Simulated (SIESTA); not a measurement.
The system is CuSn (Sorosite).

```xyz
4
Lattice="4.1900 0.0000 0.0000 -2.0950 3.6286 0.0000 0.0000 0.0000 5.0860" Properties=species:S:1:pos:R:3 pbc="T T T"
Sn    2.0950    1.2095    3.8145
Sn    0.0000    2.4191    1.2715
Cu    0.0000    0.0000    2.5430
Cu    0.0000    0.0000    0.0000
```

- Program: SIESTA 5.4.2
- Task: single point
- Functional: PBEsol
- Potentials or basis: PseudoDojo 0.4 standard (PBEsol files)
- Basis: DZP (energy shift 0.003 Ry; two zetas on semicore shells)
- Grid cutoff: 800 Ry
- Energy shift: 0.003 Ry
- k mesh: 7 × 7 × 5
- Occupations: fermi-dirac, width 0.05 eV
- Spin: no spin polarisation

On this cell: pressure -4.0 GPa; largest force under 0.003 eV/Å; band gap on the k mesh none (metal or under the smearing width).

The same run follows on a disturbed copy (atoms moved at random, drawn with an rms of 0.05 Å):

```
Sn Cu
1.0
     4.19000    0.00000    0.00000
    -2.09500    3.62865    0.00000
     0.00000    0.00000    5.08600
Sn Cu
2 2
Direct
  0.66534 0.34137 0.74867
  0.33322 0.66154 0.24567
  0.99338 0.98970 0.50584
  0.02257 0.00414 0.99261
```

Task: What does the disturbed cell give?

Result: The energy (extrapolated to zero smearing) moves by +9.9 meV/atom; pressure -3.6 GPa; largest force 0.523 eV/Å; band gap on the k mesh none (metal or under the smearing width).

Forces in eV/Å, atoms in the order of the input:
```
Sn   0.315 -0.197 -0.041
Sn   0.113  0.036  0.085
Cu  -0.058  0.191 -0.412
Cu  -0.371 -0.031  0.367
```

Stress tensor (GPa, compression positive):
```
-4.32  0.41 -0.04
 0.41 -3.36 -0.15
-0.04 -0.15 -3.17
```

Caveats: short orbitals over semicore shells can move pressures by several GPa; the basis of atomic orbitals isn't converged, which shifts pressures, moduli and gaps.

Cost: of two timed runs behind this (PBEsol single point; inputs of 4 atoms), the shorter took 94 s of wall time and the longer 98 s, on one thread of Intel Xeon 6975P-C (Granite Rapids). Launch command: `siesta CuSn.fdf > CuSn.out 2>&1`. The hosts were shared, so the times are rough.
